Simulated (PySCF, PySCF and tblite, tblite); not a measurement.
# C₉H₈O₂: conformers and averaged spectra, part 2 of 3

PySCF and tblite. Atoms count from 0. The steps go on from the part before.

### Step 7. Shieldings, conformer 2: WP04/pcSseg-1 in chloroform

What the job is given:

```
{"job": {"xc": "WP04", "basis": "pcSseg-1", "solvent": "chloroform", "kind": "nmr", "pop": false}, "charge": 0, "multiplicity": 1}
C      3.936448    -0.773729    -0.270472
C      3.205218     0.219728     0.233270
O      1.886488     0.524651     0.025356
C      1.058321    -0.175332    -0.780304
O      1.385940    -1.138130    -1.421141
C     -0.312727     0.398290    -0.773690
C     -1.275341    -0.221791    -1.578770
C     -2.575940     0.268640    -1.611491
C     -2.920562     1.380053    -0.841177
C     -1.963200     2.000393    -0.038050
C     -0.660133     1.513039    -0.002251
H      3.542250    -1.514371    -0.962673
H      4.981490    -0.827419     0.039870
H      3.622226     0.953617     0.927017
H     -0.976443    -1.089526    -2.171017
H     -3.326064    -0.216352    -2.240323
H     -3.942839     1.765328    -0.866635
H     -2.234523     2.870006     0.563753
H      0.096317     1.989536     0.622701
```

What it wrote:

```text
coarse grid: 16912 points
cycle   1  E = -509.1255965738  dE =  1.835e+00  |g| = 1.294e+00  |ddm| = 4.466e+00
cycle   2  E = -508.4217515604  dE =  7.038e-01  |g| = 2.274e+00  |ddm| = 2.925e+00
cycle   3  E = -509.3838935736  dE = -9.621e-01  |g| = 4.964e-01  |ddm| = 2.319e+00
cycle   4  E = -509.4306937025  dE = -4.680e-02  |g| = 1.622e-01  |ddm| = 4.804e-01
cycle   5  E = -509.4343848245  dE = -3.691e-03  |g| = 6.239e-02  |ddm| = 1.192e-01
cycle   6  E = -509.4351526210  dE = -7.678e-04  |g| = 1.579e-02  |ddm| = 5.700e-02
cycle   7  E = -509.4352057896  dE = -5.317e-05  |g| = 6.026e-03  |ddm| = 1.613e-02
cycle   8  E = -509.4352143734  dE = -8.584e-06  |g| = 1.304e-03  |ddm| = 4.871e-03
final grid: 166264 points
cycle   9  E = -509.5624250579  dE = -6.587e-05  |g| = 1.086e-02  |ddm| = 6.937e-02
cycle  10  E = -509.5623899310  dE =  3.513e-05  |g| = 1.738e-02  |ddm| = 2.370e-02
cycle  11  E = -509.5624496589  dE = -5.973e-05  |g| = 2.989e-03  |ddm| = 1.507e-02
cycle  12  E = -509.5624512363  dE = -1.577e-06  |g| = 6.848e-04  |ddm| = 2.372e-03
cycle  13  E = -509.5624513161  dE = -7.989e-08  |g| = 2.269e-04  |ddm| = 6.607e-04
cycle  14  E = -509.5624513250  dE = -8.895e-09  |g| = 8.278e-05  |ddm| = 2.192e-04
cycle  15  E = -509.5624513265  dE = -1.448e-09  |g| = 2.273e-05  |ddm| = 6.729e-05
cycle  16  E = -509.5624513266  dE = -1.128e-10  |g| = 8.488e-06  |ddm| = 2.161e-05
converged SCF energy = -509.5624513266

GIAO shielding tensors (ppm)
atom      isotropic    diamagn.    paramagn.     s11        s22        s33       span
  0 C       63.118     255.269    -192.151    -43.555     80.971    151.936    195.491
  1 C       20.315     246.157    -225.843    -85.969     59.783     87.129    173.099
  2 O       86.565     409.097    -322.532    -93.690    104.883    248.502    342.192
  3 C        1.875     255.719    -253.845    -95.959     47.241     54.342    150.302
  4 O      -76.252     408.777    -485.029   -330.109   -199.491    300.844    630.953
  5 C       38.228     260.921    -222.694    -54.457     25.474    143.666    198.123
  6 C       34.916     249.378    -214.463    -74.937     13.198    166.487    241.424
  7 C       38.487     254.450    -215.962    -70.744     22.678    163.528    234.273
  8 C       32.189     253.553    -221.364    -80.472     13.760    163.279    243.751
  9 C       38.759     254.997    -216.238    -70.769     23.480    163.567    234.336
 10 C       36.605     251.323    -214.717    -66.253     11.416    164.652    230.905
 11 H       24.930      32.993      -8.063     20.714     24.432     29.644      8.931
 12 H       26.547      24.432       2.115     25.213     25.519     28.910      3.697
 13 H       25.106      28.597      -3.491     21.185     26.111     28.023      6.838
 14 H       23.358      33.637     -10.280     19.143     22.708     28.222      9.079
 15 H       24.080      28.686      -4.606     20.608     24.470     27.162      6.554
 16 H       23.997      27.635      -3.638     20.882     24.095     27.014      6.132
 17 H       24.150      29.830      -5.680     20.702     24.452     27.295      6.592
 18 H       23.513      34.437     -10.924     18.989     22.817     28.734      9.745
```

Run time: 62 s. Hardware: 1 thread of Intel Xeon Platinum 8259CL at 2.50GHz, shared host; peak memory 1.3 GiB.

This run: HOMO -8.45 eV, LUMO -3.76 eV; dipole 2.83 D.

### Step 8. Single-point energy, conformer 2: PBE0/def2-SVPD in chloroform

Changed since step 7:

```diff
@@ -1,2 +1,2 @@
-{"job": {"xc": "WP04", "basis": "pcSseg-1", "solvent": "chloroform", "kind": "nmr", "pop": false}, "charge": 0, "multiplicity": 1}
+{"job": {"xc": "PBE0", "basis": "def2-SVPD", "solvent": "chloroform", "kind": "sp"}, "charge": 0, "multiplicity": 1}
 C      3.936448    -0.773729    -0.270472
```

What it wrote:

```text
coarse grid: 16912 points
cycle   1  E = -497.0720901675  dE =  1.919e+00  |g| = 8.497e-01  |ddm| = 1.901e+01
cycle   2  E = -496.7826360955  dE =  2.895e-01  |g| = 1.499e+00  |ddm| = 5.560e+00
cycle   3  E = -497.2085111851  dE = -4.259e-01  |g| = 2.319e-01  |ddm| = 3.707e+00
cycle   4  E = -497.2186791166  dE = -1.017e-02  |g| = 7.350e-02  |ddm| = 6.616e-01
cycle   5  E = -497.2195661910  dE = -8.871e-04  |g| = 2.146e-02  |ddm| = 1.669e-01
cycle   6  E = -497.2196656359  dE = -9.944e-05  |g| = 5.963e-03  |ddm| = 1.118e-01
cycle   7  E = -497.2196734433  dE = -7.807e-06  |g| = 1.863e-03  |ddm| = 1.836e-02
final grid: 166264 points
cycle   8  E = -497.3038064558  dE = -3.163e-05  |g| = 1.228e-02  |ddm| = 3.287e-01
cycle   9  E = -497.3037631235  dE =  4.333e-05  |g| = 1.934e-02  |ddm| = 1.145e-01
cycle  10  E = -497.3038375096  dE = -7.439e-05  |g| = 1.625e-03  |ddm| = 5.391e-02
cycle  11  E = -497.3038380585  dE = -5.489e-07  |g| = 4.087e-04  |ddm| = 5.423e-03
cycle  12  E = -497.3038380880  dE = -2.951e-08  |g| = 1.560e-04  |ddm| = 1.454e-03
cycle  13  E = -497.3038380928  dE = -4.796e-09  |g| = 5.025e-05  |ddm| = 8.285e-04
cycle  14  E = -497.3038380934  dE = -5.539e-10  |g| = 1.488e-05  |ddm| = 1.433e-04
converged SCF energy = -497.3038380934
```

Run time: 45 s. Hardware: 1 thread of Intel Xeon Platinum 8259CL at 2.50GHz, shared host; peak memory 1.3 GiB.

In short: HOMO -7.37 eV, LUMO -1.71 eV; dipole 2.91 D.

### Step 9. Couplings, conformer 1: B3LYP/pcSseg-1+pcJ-1

What the job is given:

```
{"job": {"xc": "B3LYP", "basis": {"default": "pcSseg-1", "H": "pcJ-1"}, "nuclei": ["H", "F", "P", "Si", "B"], "kind": "j"}, "charge": 0, "multiplicity": 1}
C      4.035900     0.755374     0.107997
C      3.049454     0.031719     0.627294
O      1.809523     0.033672     0.051692
C      0.836158    -0.724316     0.613127
O      1.006169    -1.389422     1.600168
C     -0.439507    -0.629356    -0.136600
C     -1.524623    -1.379193     0.332256
C     -2.743660    -1.330022    -0.334600
C     -2.883961    -0.531717    -1.470886
C     -1.804215     0.216990    -1.940078
C     -0.581566     0.170196    -1.276553
H      3.884395     1.370703    -0.781641
H      5.018851     0.740835     0.579191
H      3.133251    -0.603272     1.512783
H     -1.385447    -1.994390     1.223411
H     -3.589873    -1.916089     0.031027
H     -3.842093    -0.493175    -1.995051
H     -1.916508     0.840945    -2.829610
H      0.270452     0.749821    -1.633619
```

What it wrote:

```text
coarse grid: 16912 points
cycle   1  E = -497.8847160766  dE =  1.934e+00  |g| = 9.886e-01  |ddm| = 4.186e+00
cycle   2  E = -497.4105792419  dE =  4.741e-01  |g| = 1.864e+00  |ddm| = 2.642e+00
cycle   3  E = -498.0452274830  dE = -6.346e-01  |g| = 3.657e-01  |ddm| = 2.070e+00
cycle   4  E = -498.0704891059  dE = -2.526e-02  |g| = 1.078e-01  |ddm| = 3.652e-01
cycle   5  E = -498.0722242414  dE = -1.735e-03  |g| = 3.556e-02  |ddm| = 8.070e-02
cycle   6  E = -498.0724989927  dE = -2.748e-04  |g| = 9.245e-03  |ddm| = 3.672e-02
cycle   7  E = -498.0725170168  dE = -1.802e-05  |g| = 3.669e-03  |ddm| = 1.088e-02
cycle   8  E = -498.0725203427  dE = -3.326e-06  |g| = 8.151e-04  |ddm| = 3.576e-03
final grid: 166264 points
cycle   9  E = -498.1818196643  dE = -4.683e-05  |g| = 6.828e-03  |ddm| = 3.415e-02
cycle  10  E = -498.1818092785  dE =  1.039e-05  |g| = 9.829e-03  |ddm| = 1.461e-02
cycle  11  E = -498.1818299320  dE = -2.065e-05  |g| = 2.051e-03  |ddm| = 1.004e-02
cycle  12  E = -498.1818306902  dE = -7.583e-07  |g| = 4.275e-04  |ddm| = 1.909e-03
cycle  13  E = -498.1818307173  dE = -2.705e-08  |g| = 1.893e-04  |ddm| = 4.708e-04
cycle  14  E = -498.1818307239  dE = -6.615e-09  |g| = 5.273e-05  |ddm| = 1.861e-04
cycle  15  E = -498.1818307245  dE = -5.864e-10  |g| = 1.731e-05  |ddm| = 4.959e-05
converged SCF energy = -498.1818307245

Indirect spin-spin couplings (Hz)
  i      j    bonds     total        FC       PSO       DSO        SD
 11 H   12 H    2     -0.925    -0.810     3.438    -3.553         -
 11 H   13 H    3     15.215    16.018     2.292    -3.095         -
 11 H   18 H    7      0.176     0.017    -0.934     1.093         -
 12 H   13 H    3      7.673     7.997     0.229    -0.553         -
 14 H   15 H    3      8.899     9.084     0.103    -0.288         -
 14 H   16 H    4      0.927     1.226     1.437    -1.737         -
 14 H   17 H    5      0.389     0.696     1.447    -1.754         -
 14 H   18 H    4      1.435     1.750     1.488    -1.804         -
 15 H   16 H    3      8.283     8.506     0.183    -0.406         -
 15 H   17 H    4      0.802     1.120     1.484    -1.801         -
 15 H   18 H    5      0.411     0.716     1.432    -1.737         -
 16 H   17 H    3      8.297     8.523     0.173    -0.398         -
 16 H   18 H    4      0.844     1.136     1.416    -1.709         -
 17 H   18 H    3      8.898     9.069     0.036    -0.207         -
```

Run time: 81 s. Hardware: 1 thread of Intel Xeon Platinum 8259CL at 2.50GHz, shared host; peak memory 1.3 GiB.

Key values: HOMO -7.07 eV, LUMO -1.83 eV; dipole 2.14 D.

### Step 10. Couplings, conformer 2: B3LYP/pcSseg-1+pcJ-1

What the job is given:

```
{"job": {"xc": "B3LYP", "basis": {"default": "pcSseg-1", "H": "pcJ-1"}, "nuclei": ["H", "F", "P", "Si", "B"], "kind": "j"}, "charge": 0, "multiplicity": 1}
C      3.936448    -0.773729    -0.270472
C      3.205218     0.219728     0.233270
O      1.886488     0.524651     0.025356
C      1.058321    -0.175332    -0.780304
O      1.385940    -1.138130    -1.421141
C     -0.312727     0.398290    -0.773690
C     -1.275341    -0.221791    -1.578770
C     -2.575940     0.268640    -1.611491
C     -2.920562     1.380053    -0.841177
C     -1.963200     2.000393    -0.038050
C     -0.660133     1.513039    -0.002251
H      3.542250    -1.514371    -0.962673
H      4.981490    -0.827419     0.039870
H      3.622226     0.953617     0.927017
H     -0.976443    -1.089526    -2.171017
H     -3.326064    -0.216352    -2.240323
H     -3.942839     1.765328    -0.866635
H     -2.234523     2.870006     0.563753
H      0.096317     1.989536     0.622701
```

What it wrote:

```text
coarse grid: 16912 points
cycle   1  E = -497.8801596802  dE =  1.935e+00  |g| = 9.855e-01  |ddm| = 4.173e+00
cycle   2  E = -497.3851695100  dE =  4.950e-01  |g| = 1.881e+00  |ddm| = 2.573e+00
cycle   3  E = -498.0398905776  dE = -6.547e-01  |g| = 3.771e-01  |ddm| = 2.044e+00
cycle   4  E = -498.0667674494  dE = -2.688e-02  |g| = 1.074e-01  |ddm| = 3.745e-01
cycle   5  E = -498.0684075036  dE = -1.640e-03  |g| = 4.031e-02  |ddm| = 8.280e-02
cycle   6  E = -498.0687485376  dE = -3.410e-04  |g| = 1.130e-02  |ddm| = 3.934e-02
cycle   7  E = -498.0687780827  dE = -2.955e-05  |g| = 3.812e-03  |ddm| = 1.237e-02
cycle   8  E = -498.0687815045  dE = -3.422e-06  |g| = 7.818e-04  |ddm| = 3.307e-03
final grid: 166264 points
cycle   9  E = -498.1768643709  dE = -4.779e-05  |g| = 6.867e-03  |ddm| = 3.437e-02
cycle  10  E = -498.1768539779  dE =  1.039e-05  |g| = 9.939e-03  |ddm| = 1.419e-02
cycle  11  E = -498.1768747059  dE = -2.073e-05  |g| = 1.981e-03  |ddm| = 9.629e-03
cycle  12  E = -498.1768753975  dE = -6.916e-07  |g| = 4.297e-04  |ddm| = 1.782e-03
cycle  13  E = -498.1768754245  dE = -2.694e-08  |g| = 1.989e-04  |ddm| = 4.902e-04
cycle  14  E = -498.1768754320  dE = -7.484e-09  |g| = 5.333e-05  |ddm| = 1.926e-04
cycle  15  E = -498.1768754326  dE = -6.135e-10  |g| = 1.573e-05  |ddm| = 4.634e-05
converged SCF energy = -498.1768754326

Indirect spin-spin couplings (Hz)
  i      j    bonds     total        FC       PSO       DSO        SD
 11 H   12 H    2     -0.961    -0.866     3.304    -3.400         -
 11 H   13 H    3     16.167    16.953     2.302    -3.087         -
 12 H   13 H    3      9.288     9.630     0.083    -0.425         -
 13 H   14 H    6     -0.176     0.004     0.851    -1.031         -
 13 H   18 H    6      0.163     0.075    -0.440     0.528         -
 14 H   15 H    3      8.910     9.093     0.097    -0.281         -
 14 H   16 H    4      0.927     1.226     1.434    -1.733         -
 14 H   17 H    5      0.387     0.694     1.446    -1.752         -
 14 H   18 H    4      1.443     1.760     1.488    -1.805         -
 15 H   16 H    3      8.279     8.503     0.183    -0.407         -
 15 H   17 H    4      0.802     1.120     1.485    -1.803         -
 15 H   18 H    5      0.412     0.718     1.434    -1.739         -
 16 H   17 H    3      8.285     8.510     0.174    -0.400         -
 16 H   18 H    4      0.836     1.129     1.419    -1.712         -
 17 H   18 H    3      8.899     9.071     0.037    -0.209         -
```

Wall time 78 s (1 thread of Intel Xeon Platinum 8259CL at 2.50GHz, shared host); peak memory 1.4 GiB.

Key values: HOMO -7.07 eV, LUMO -1.78 eV; dipole 2.20 D.

### Step 11. Averages: properties at WP04/pcSseg-1 in chloroform

What the job is given:

```
{"job": {"study": "conf", "smiles": "C=COC(=O)c1ccccc1", "search": {"seed": 2101, "n_embed": 150, "ff_keep": 22, "window": 3.0, "nmax": 7, "temps": [200, 250, 298.15, 350, 400], "t_ref": 298.15, "order": 0.0005, "geom": true}, "level": {"nmr": {"xc": "WP04", "basis": "pcSseg-1", "solvent": "chloroform"}, "sp": {"xc": "PBE0", "basis": "def2-SVPD", "solvent": "chloroform"}, "j": {"xc": "B3LYP", "basis": {"default": "pcSseg-1", "H": "pcJ-1"}, "nuclei": ["H", "F", "P", "Si", "B"], "top": 4}}, "kind": "conf"}, "charge": 0, "multiplicity": 1}
C      4.035900     0.755374     0.107997
C      3.049454     0.031719     0.627294
O      1.809523     0.033672     0.051692
C      0.836158    -0.724316     0.613127
O      1.006169    -1.389422     1.600168
C     -0.439507    -0.629356    -0.136600
C     -1.524623    -1.379193     0.332256
C     -2.743660    -1.330022    -0.334600
C     -2.883961    -0.531717    -1.470886
C     -1.804215     0.216990    -1.940078
C     -0.581566     0.170196    -1.276553
H      3.884395     1.370703    -0.781641
H      5.018851     0.740835     0.579191
H      3.133251    -0.603272     1.512783
H     -1.385447    -1.994390     1.223411
H     -3.589873    -1.916089     0.031027
H     -3.842093    -0.493175    -1.995051
H     -1.916508     0.840945    -2.829610
H      0.270452     0.749821    -1.633619
```

What it wrote:

```text
conformer  sym    E(xTB)   E(DFT)   G(298.15 K)  weight  dipole/D
    1     Cs      0.000    0.000    0.000   0.9964    2.890
    2     Cs      1.473    3.340    3.331   0.0036    2.912

mean shielding (ppm) by class
class atoms           200 K      250 K   298.15 K      350 K      400 K
  0 C  0             70.012     70.005     69.988     69.957     69.911
  1 C  1             24.001     23.998     23.989     23.972     23.948
  2 O  2             75.332     75.343      75.37     75.422     75.495
  3 C  3              4.764      4.761      4.754      4.741      4.722
  4 O  4             -52.78    -52.804    -52.859    -52.968    -53.122
  5 C  5             39.729     39.728     39.724     39.717     39.707
  6 C  6,10          35.317     35.317     35.318      35.32     35.323
  7 C  7,9           38.512     38.513     38.513     38.513     38.514
  8 C  8              31.76     31.761     31.762     31.764     31.767
  9 H  11            26.354     26.352     26.349     26.342     26.333
 10 H  12            26.669     26.669     26.668     26.668     26.667
 11 H  13            23.787     23.789     23.792     23.798     23.807
 12 H  14,18         23.384     23.384     23.384     23.385     23.385
 13 H  15,17         24.088     24.088     24.088     24.088     24.088
 14 H  16            23.965     23.965     23.965     23.965     23.965
```

Hardware: 1 thread of Intel Xeon Platinum 8259CL at 2.50GHz, shared host.

The search (ETKDG and KDG, MMFF94s, GFN2-xTB) embedded 150 structures, kept 2 distinct ones after the force field and 2 after xTB; 2 were carried on (window 3.0 kcal/mol at the search's own energies). Energies: PBE0/def2-SVPD in chloroform with D3(BJ).

Conformer by conformer (298 K):

| no. | group | mirror pair | ΔE xTB | ΔE DFT | ΔG | weight (%) | μ (D) | C0–C1–O2–C3 (°) | C1–O2–C3–O4 (°) | O2–C3–C5–C6 (°) | A, B, C (GHz) |
| --- | --- | --- | --- | --- | --- | --- | --- | --- | --- | --- | --- |
| 1 | Cs | no | 0.00 | 0.00 | 0.00 | 99.6 | 2.89 | 180 | 1 | 179 | 2.94, 0.63, 0.52 |
| 2 | Cs | no | 1.47 | 3.34 | 3.33 | 0.4 | 2.91 | 0 | -1 | 179 | 3.39, 0.63, 0.53 |

Energies in kcal/mol. ΔG holds xTB vibrations and rotation, symmetry numbers and mirror pairs.

Weights (%) by temperature:

| no. | 200 K | 250 K | 298 K | 350 K | 400 K |
| --- | --- | --- | --- | --- | --- |
| 1 | 100.0 | 99.9 | 99.6 | 99.2 | 98.5 |
| 2 | 0.0 | 0.1 | 0.4 | 0.8 | 1.5 |

Other ways of weighting, at the same temperature:

| scheme | 1 | 2 | mean μ (D) |
| --- | --- | --- | --- |
| DFT free energy | 100 | 0 | 2.89 |
| DFT energy, symmetry counted | 100 | 0 | 2.89 |
| DFT energy alone | 100 | 0 | 2.89 |
| xTB energy, symmetry counted | 92 | 8 | 2.89 |
| xTB free energy | 92 | 8 | 2.89 |
| lowest conformer only | 100 | 0 | 2.89 |
| equal weights | 50 | 50 | 2.90 |

Shifts against references run at the same level (13C TMS 173.1, 17O H2O 324.9, 1H TMS 31.55 ppm of shielding), by class of atoms, at 298 K:

| atoms | environment | no. 1 | no. 2 | average | measured |
| --- | --- | --- | --- | --- | --- |
| C3 | ester carbonyl carbon | 168.4 | 171.2 | 168.4 | – |
| C1 | alkene carbon bearing oxygen | 149.1 | 152.8 | 149.1 | – |
| C8 | aromatic CH | 141.4 | 140.9 | 141.4 | – |
| C6, C10 | aromatic CH | 137.8 | 137.4 | 137.8 | – |
| C7, C9 | aromatic CH | 134.6 | 134.5 | 134.6 | – |
| C5 | substituted aromatic carbon | 133.4 | 134.9 | 133.4 | – |
| C0 | β carbon of an enol-ether or enamine type C=C | 103.1 | 110.0 | 103.1 | – |
| H14, H18 | hydrogen on an aromatic CH | 8.16 | 8.11 | 8.16 | – |
| H13 | hydrogen on an alkene carbon bearing oxygen | 7.76 | 6.44 | 7.76 | 7.52 |
| H16 | hydrogen on an aromatic CH | 7.58 | 7.55 | 7.58 | – |
| H15, H17 | hydrogen on an aromatic CH | 7.46 | 7.43 | 7.46 | – |
| H11 | hydrogen on a β carbon of an enol-ether or enamine type C=C | 5.19 | 6.62 | 5.20 | 5.04 |
| H12 | hydrogen on a β carbon of an enol-ether or enamine type C=C | 4.88 | 5.00 | 4.88 | 4.67 |
| O4 | ester carbonyl oxygen | 377.7 | 401.1 | 377.7 | – |
| O2 | ester alkoxy oxygen | 249.6 | 238.3 | 249.5 | – |

Measured: solution, not stated per compound (mostly CDCl3 or CCl4); Pretsch, Buehlmann, Badertscher, Structure Determination of Organic Compounds, 4th ed. (2009).

Couplings (Hz, B3LYP/pcSseg-1+pcJ-1; one pair named for each class, the eight largest averages at most for each number of bonds), from conformers that hold 100 % of the weight:

| pair | bonds | no. 1 | no. 2 | average |
| --- | --- | --- | --- | --- |
| H11–H12 | 2 | -0.9 | -1.0 | -0.9 |
| H11–H13 | 3 | 15.2 | 16.2 | 15.2 |
| H14–H15 | 3 | 8.9 | 8.9 | 8.9 |
| H15–H16 | 3 | 8.3 | 8.3 | 8.3 |
| H12–H13 | 3 | 7.7 | 9.3 | 7.7 |
| H14–H18 | 4 | 1.4 | 1.4 | 1.4 |
| H14–H16 | 4 | 0.9 | 0.9 | 0.9 |
| H15–H17 | 4 | 0.8 | 0.8 | 0.8 |

Effective distances for nuclear Overhauser effects, ⟨r⁻⁶⟩^(−1/6) as a mean over all pairs of two classes, so longer than the nearest pair where a class holds remote atoms (Å): H11···H12 1.88; H15···H16 2.49; H12···H13 2.50; H14···H15 2.80; H11···H13 3.12.

[end of part 2 of 3]
